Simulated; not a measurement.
# CH6AlNS: one molecule under many settings, part 2 of 2

Gaussian basis; the settings change from run to run. The steps go on from the part before.

## (6) wB97M-V/def2-TZVPP

in.yaml

```yaml
crystal:
  periodic: [false, false, false]
  atoms:
    - {symbol: N, position_ang: [-0.933923, 0.040300, -0.152790]}
    - {symbol: C, position_ang: [0.539623, 0.430949, -0.145800]}
    - {symbol: Al, position_ang: [0.082335, -0.722443, 1.383491]}
    - {symbol: S, position_ang: [1.459778, -0.089889, -1.548665]}
    - {symbol: H, position_ang: [-1.140790, -0.574998, -0.930907]}
    - {symbol: H, position_ang: [-1.575358, 0.822972, -0.156692]}
    - {symbol: H, position_ang: [0.625689, 1.494233, 0.062361]}
    - {symbol: H, position_ang: [0.228922, -2.290998, 1.222083]}
    - {symbol: H, position_ang: [-0.255436, 0.025813, 2.739808]}
    - {symbol: H, position_ang: [1.052362, 0.812861, -2.469888]}
basis:
  gaussian: {orbitals: def2-TZVPP}
hamiltonian: {xc: {name: wB97M-V}}
output: {forces: true}
```

Run with:

```
$ dft run in.yaml --threads 2 --pin off --events-out ev --progress --plain --max-ram 4352MiB
```

The log of the run, cut to the lines that bear on the results:

```text
Functional definition: wB97M-V
  name "wB97M-V"
  cite "Mardirossian & Head-Gordon, J. Chem. Phys. 144, 214110 (2016) doi:10.1063/1.4952647"
  cite "Becke, J. Chem. Phys. 107, 8554 (1997) doi:10.1063/1.475007"
  cite "Vydrov & Van Voorhis, J. Chem. Phys. 133, 244103 (2010) doi:10.1063/1.3521275"
  # Of w^i u^j: cxij and so on, Table III.
[...]
  gx(w, u) = 1 - cx + cx01*u + cx10*w
  gss(w, u) = css00 + css04*u^4 + css10*w + css20*w^2 + css43*w^4*u^3
  gos(w, u) = cos00 + cos10*w + (cos20 + cos21*u)*w^2 + (cos60 + cos61*u)*w^6
[...]
      + integral(e_c_pw_mod_opposite_spin*gos(b97_w_opposite, b97_u_opposite)) + vv10(b, c)
1252 factors; their error is unknown
303 factors; integrals over basis functions are off by at most 1.2e-5 eV
[...]
Atom 0 at    -0.933923     0.040300    -0.152790 Å, force    -0.219659    -0.023578    -0.071908 eV/Å
Atom 1 at     0.539623     0.430949    -0.145800 Å, force     0.129904     0.175360     0.198332 eV/Å
Atom 2 at     0.082335    -0.722443     1.383491 Å, force     0.001550    -0.071074     0.134303 eV/Å
Atom 3 at     1.459778    -0.089889    -1.548665 Å, force     0.040900     0.011769    -0.221198 eV/Å
Atom 4 at    -1.140790    -0.574998    -0.930907 Å, force    -0.007522     0.046764     0.025000 eV/Å
Atom 5 at    -1.575358     0.822972    -0.156692 Å, force     0.033456    -0.049298    -0.018348 eV/Å
Atom 6 at     0.625689     1.494233     0.062361 Å, force    -0.025803    -0.088809    -0.028268 eV/Å
Atom 7 at     0.228922    -2.290998     1.222083 Å, force    -0.007533     0.152481     0.011708 eV/Å
Atom 8 at    -0.255436     0.025813     2.739808 Å, force     0.034330    -0.076748    -0.131182 eV/Å
Atom 9 at     1.052362     0.812861    -2.469888 Å, force     0.020377    -0.076869     0.101561 eV/Å
Dipole moment:    -0.490408     0.414184    -0.361545 e Å
```

It took 19 s on 2 threads of Arm Neoverse V1, shared host; peak memory 0.77 GiB.

Largest force 0.295 eV/Å, dipole 3.54 D.

## (7) PBE/def2-TZVPP

This run has atoms shaken by 0.03 Å.

in.yaml

```yaml
crystal:
  periodic: [false, false, false]
  atoms:
    - {symbol: N, position_ang: [-1.015391, 0.041168, -0.172047]}
    - {symbol: C, position_ang: [0.557039, 0.410063, -0.086652]}
    - {symbol: Al, position_ang: [0.065260, -0.725107, 1.422339]}
    - {symbol: S, position_ang: [1.441318, -0.112270, -1.484044]}
    - {symbol: H, position_ang: [-1.080471, -0.559339, -0.920640]}
    - {symbol: H, position_ang: [-1.587493, 0.880476, -0.172200]}
    - {symbol: H, position_ang: [0.629032, 1.519815, 0.077395]}
    - {symbol: H, position_ang: [0.237262, -2.312506, 1.198955]}
    - {symbol: H, position_ang: [-0.322341, 0.013244, 2.726404]}
    - {symbol: H, position_ang: [1.068434, 0.881139, -2.438194]}
basis:
  gaussian: {orbitals: def2-TZVPP}
hamiltonian: {xc: {name: PBE}}
```

Launched as before.

The log of the run:

```text
Functional definition: PBE
  name "PBE"
  cite "Perdew, Burke & Ernzerhof, Phys. Rev. Lett. 77, 3865 (1996) doi:10.1103/PhysRevLett.77.3865"
  parent pbe
  parameter kappa = 0.804
  parameter beta = 0.06672455060314922
  exchange = pbe_x(kappa = kappa, mu = beta*pi^2/3)
  correlation = pbe_c(beta = beta)
1242 factors; their error is unknown
mean field evaluation 1: about -20033.8662 eV, gradient 7.6e1 eV
mean field evaluation 2: about -19967.9481 eV, gradient 1.6e2 eV
mean field evaluation 4: about -20046.0903 eV, gradient 1.1e1 eV
mean field evaluation 8: about -20046.3915 eV, gradient 9.1e-2 eV
mean field evaluation 16: about -20046.3737 eV, gradient 7.9e-5 eV
mean field -20046.37368175 eV, -736.6906448842 hartree, gradient 7.9e-5 eV, S^2 0.000000; 0 other end points of the search recorded, 0 dependent functions left out
reference -20046.37372872 eV, -736.6906466104 hartree; 24, 24 occupied and 206, 206 virtual orbitals, 1242 factors
Total energy: -20046.37372872 eV, -736.6906466104 hartree
```

Wall time 3 s (2 threads of Arm Neoverse V1, shared host).

## (8) r2SCAN50/STO-3G

Options: unrestricted orbitals, atoms shaken by 0.03 Å.

in.yaml

```yaml
crystal:
  periodic: [false, false, false]
  atoms:
    - {symbol: N, position_ang: [-0.936210, 0.022140, -0.108671]}
    - {symbol: C, position_ang: [0.530676, 0.412726, -0.188388]}
    - {symbol: Al, position_ang: [0.018324, -0.702328, 1.394898]}
    - {symbol: S, position_ang: [1.428888, -0.086437, -1.533155]}
    - {symbol: H, position_ang: [-1.113511, -0.589639, -0.907942]}
    - {symbol: H, position_ang: [-1.595798, 0.821362, -0.111382]}
    - {symbol: H, position_ang: [0.664144, 1.519026, 0.024030]}
    - {symbol: H, position_ang: [0.186742, -2.283996, 1.203898]}
    - {symbol: H, position_ang: [-0.255659, 0.041126, 2.655838]}
    - {symbol: H, position_ang: [1.039685, 0.789280, -2.418025]}
basis:
  gaussian: {orbitals: STO-3G}
magnetization: {spin_polarized: true, initial_magnetization: 0}
hamiltonian: {xc: {name: r2SCAN50}}
output: {forces: true}
```

Launched as before.

The log of the run, cut to the lines that bear on the results:

```text
Functional definition: r2SCAN50
  name "r2SCAN50"
  cite "Bursch, Neugebauer, Ehlert & Grimme, J. Chem. Phys. 156, 134105 (2022) doi:10.1063/5.0086040"
  cite "Furness, Kaplan, Ning, Perdew & Sun, J. Phys. Chem. Lett. 11, 8208 (2020) doi:10.1021/acs.jpclett.0c02405"
  cite "Furness, Kaplan, Ning, Perdew & Sun, J. Phys. Chem. Lett. 11, 9248 (2020) doi:10.1021/acs.jpclett.0c03077"
  parent r2scan
[...]
416 factors; integrals over basis functions are off by at most 5.1e-5 eV
[...]
mean field -19822.30570066 eV, -728.4562984580 hartree, gradient 1.7e-5 eV, S^2 0.000000; 0 other end points of the search recorded, 0 dependent functions left out
[...]
reference -19822.30570472 eV, -728.4562986072 hartree; 24, 24 occupied and 10, 10 virtual orbitals, 416 factors
Total energy: -19822.30570472 eV, -728.4562986072 hartree
Atom 0 at    -0.936210     0.022140    -0.108671 Å, force    -0.546030     0.105672     0.523888 eV/Å
Atom 1 at     0.530676     0.412726    -0.188388 Å, force     0.414838     1.849804     4.681625 eV/Å
Atom 2 at     0.018324    -0.702328     1.394898 Å, force     1.002400    -0.975711    -2.172978 eV/Å
Atom 3 at     1.428888    -0.086437    -1.533155 Å, force     1.664860    -2.250108    -1.088318 eV/Å
Atom 4 at    -1.113511    -0.589639    -0.907942 Å, force    -0.751323    -0.324451    -0.518304 eV/Å
Atom 5 at    -1.595798     0.821362    -0.111382 Å, force    -0.083780    -0.125593    -0.343891 eV/Å
Atom 6 at     0.664144     1.519026     0.024030 Å, force    -0.774094    -1.723667    -0.255038 eV/Å
Atom 7 at     0.186742    -2.283996     1.203898 Å, force    -0.333311     2.408915     0.386397 eV/Å
Atom 8 at    -0.255659     0.041126     2.655838 Å, force    -0.023312    -0.175310    -0.192447 eV/Å
Atom 9 at     1.039685     0.789280    -2.418025 Å, force    -0.570248     1.210448    -1.020934 eV/Å
Dipole moment:    -0.521162     0.298681    -0.269940 e Å
```

It took 2.6 s on 2 threads of Arm Neoverse V1, shared host.

Largest force 5.051 eV/Å, dipole 3.16 D, ⟨S²⟩ 0.000.

## (9) B97M-V/6-31G

Options: charge -1, multiplicity 2, restricted open-shell orbitals, high accuracy, the search for lower states set to off.

in.yaml

```yaml
crystal:
  periodic: [false, false, false]
  atoms:
    - {symbol: N, position_ang: [-0.933923, 0.040300, -0.152790]}
    - {symbol: C, position_ang: [0.539623, 0.430949, -0.145800]}
    - {symbol: Al, position_ang: [0.082335, -0.722443, 1.383491]}
    - {symbol: S, position_ang: [1.459778, -0.089889, -1.548665]}
    - {symbol: H, position_ang: [-1.140790, -0.574998, -0.930907]}
    - {symbol: H, position_ang: [-1.575358, 0.822972, -0.156692]}
    - {symbol: H, position_ang: [0.625689, 1.494233, 0.062361]}
    - {symbol: H, position_ang: [0.228922, -2.290998, 1.222083]}
    - {symbol: H, position_ang: [-0.255436, 0.025813, 2.739808]}
    - {symbol: H, position_ang: [1.052362, 0.812861, -2.469888]}
basis:
  gaussian: {orbitals: 6-31G}
total_charge: -1
magnetization: {spin_polarized: false, initial_magnetization: 1}
hamiltonian: {xc: {name: B97M-V}}
accuracy: high
scf: {lower_state_search: off}
```

Same command.

The log of the run, cut to the lines that bear on the results:

```text
Functional definition: B97M-V
  name "B97M-V"
  cite "Mardirossian & Head-Gordon, J. Chem. Phys. 142, 074111 (2015) doi:10.1063/1.4907719"
  cite "Becke, J. Chem. Phys. 107, 8554 (1997) doi:10.1063/1.475007"
  cite "Vydrov & Van Voorhis, J. Chem. Phys. 133, 244103 (2010) doi:10.1063/1.3521275"
  # Of w^i u^j: cxij and so on, Table III.
[...]
  gx(w, u) = cx00 + cx01*u + cx02*u^2 + (cx10 + cx11*u)*w
  gss(w, u) = css00 + css02*u^2 + css10*w + (css32*w^3 + css42*w^4)*u^2
  gos(w, u) = cos00 + cos01*u + cos03*u^3 + cos10*w + cos32*w^3*u^2
[...]
      + integral(e_c_pw_mod_opposite_spin*gos(b97_w_opposite, b97_u_opposite)) + vv10(b, c)
[...]
1489 factors; integrals over basis functions are off by at most 4.1e-9 eV
[...]
mean field -20047.73445757 eV, -736.7406524732 hartree, gradient 4.1e-8 eV, S^2 0.750000; 0 other end points of the search recorded, 0 dependent functions left out
reference -20047.73446426 eV, -736.7406527190 hartree; 25, 24 occupied and 31, 32 virtual orbitals, 1489 factors
Total energy: -20047.73446426 eV, -736.7406527190 hartree
Checks for a lower state left out: stability, starts, cluster_reference, orbital_swaps, neighbouring_geometries, increment
```

Wall time 36 s (2 threads of Arm Neoverse V1, shared host).

## (10) SPW92/6-31++G**

This run has the search for lower states set to full.

in.yaml, as its differences from that of step 9:

```diff
@@ -14,7 +14,4 @@
 basis:
-  gaussian: {orbitals: 6-31G}
-total_charge: -1
-magnetization: {spin_polarized: false, initial_magnetization: 1}
-hamiltonian: {xc: {name: B97M-V}}
-accuracy: high
-scf: {lower_state_search: off}
+  gaussian: {orbitals: "6-31++G**"}
+hamiltonian: {xc: {name: SPW92}}
+scf: {lower_state_search: full}
```

Same command.

The log of the run:

```text
Functional definition: SPW92
  name "SPW92"
  cite "Dirac, Proc. Camb. Phil. Soc. 26, 376 (1930) doi:10.1017/S0305004100016108"
  cite "Slater, Phys. Rev. 81, 385 (1951) doi:10.1103/PhysRev.81.385"
  cite "Perdew & Wang, Phys. Rev. B 45, 13244 (1992) doi:10.1103/PhysRevB.45.13244"
  exchange = slater_x
  correlation = pw_c
1242 factors; their error is unknown
mean field evaluation 1: about -19951.9571 eV, gradient 8.1e1 eV
mean field evaluation 2: about -19873.6170 eV, gradient 1.8e2 eV
mean field evaluation 4: about -19966.7940 eV, gradient 9.0e0 eV
mean field evaluation 8: about -19967.0770 eV, gradient 5.8e-2 eV
mean field evaluation 16: about -19966.9983 eV, gradient 3.9e-5 eV
mean field -19966.99827439 eV, -733.7736524663 hartree, gradient 3.9e-5 eV, S^2 0.000000; 0 other end points of the search recorded, 0 dependent functions left out
reference -19966.99835374 eV, -733.7736553824 hartree; 24, 24 occupied and 96, 96 virtual orbitals, 1242 factors
Total energy: -19966.99835374 eV, -733.7736553824 hartree
```

Run time: 1.3 s. Hardware: 2 threads of Arm Neoverse V1, shared host.

## (11) All runs side by side

| level | charge | multiplicity | geometry | functions | energy (eV) | time |
| --- | --- | --- | --- | --- | --- | --- |
| BHLYP/def2-mTZVPP | 0 | 1 | relaxed | 122 | -20056.558 | 1.9 s |
| B3LYP/aug-cc-pVDZ | 0 | 1 | relaxed | 154 | -20058.579 | 6.5 s |
| wB97X/def2-SVP | 0 | 1 | shaken | 94 | -20044.126 | 6 s |
| RPBE/def2-TZVP | 0 | 3 | relaxed | 172 | -20091.287 | 44 s |
| wB97M-V/def2-TZVPP | 0 | 1 | relaxed | 230 | -20056.100 | 19 s |
| PBE/def2-TZVPP | 0 | 1 | shaken | 230 | -20046.374 | 3 s |
| r2SCAN50/STO-3G | 0 | 1 | shaken | 34 | -19822.306 | 2.6 s |
| B97M-V/6-31G | -1 | 2 | relaxed | 56 | -20047.734 | 36 s |
| SPW92/6-31++G** | 0 | 1 | relaxed | 120 | -19966.998 | 1.3 s |

## (12) Outcome

What follows sums up all 2 parts.

| quantity | value |
| --- | --- |
| runs | 9 |
| quickest | SPW92/6-31++G**, 1.3 s |
| slowest | RPBE/def2-TZVP, 44 s |
| spread of total energies, same state and geometry | 91.6 eV |
| dipole, same state and geometry | 3.48 to 3.54 D |

In words: Run time spans a factor of 34, from SPW92/6-31++G** to RPBE/def2-TZVP. The jobs differ in tasks and options as well as level. The totals spread over 92 eV; they can't be compared across methods or bases. At the PBE0-D4/def2-TZVP geometry and in the same state, runs without warnings or point charges leave forces up to 0.77 eV/Å (B3LYP/aug-cc-pVDZ), against 11.4 eV/Å where the atoms were moved.
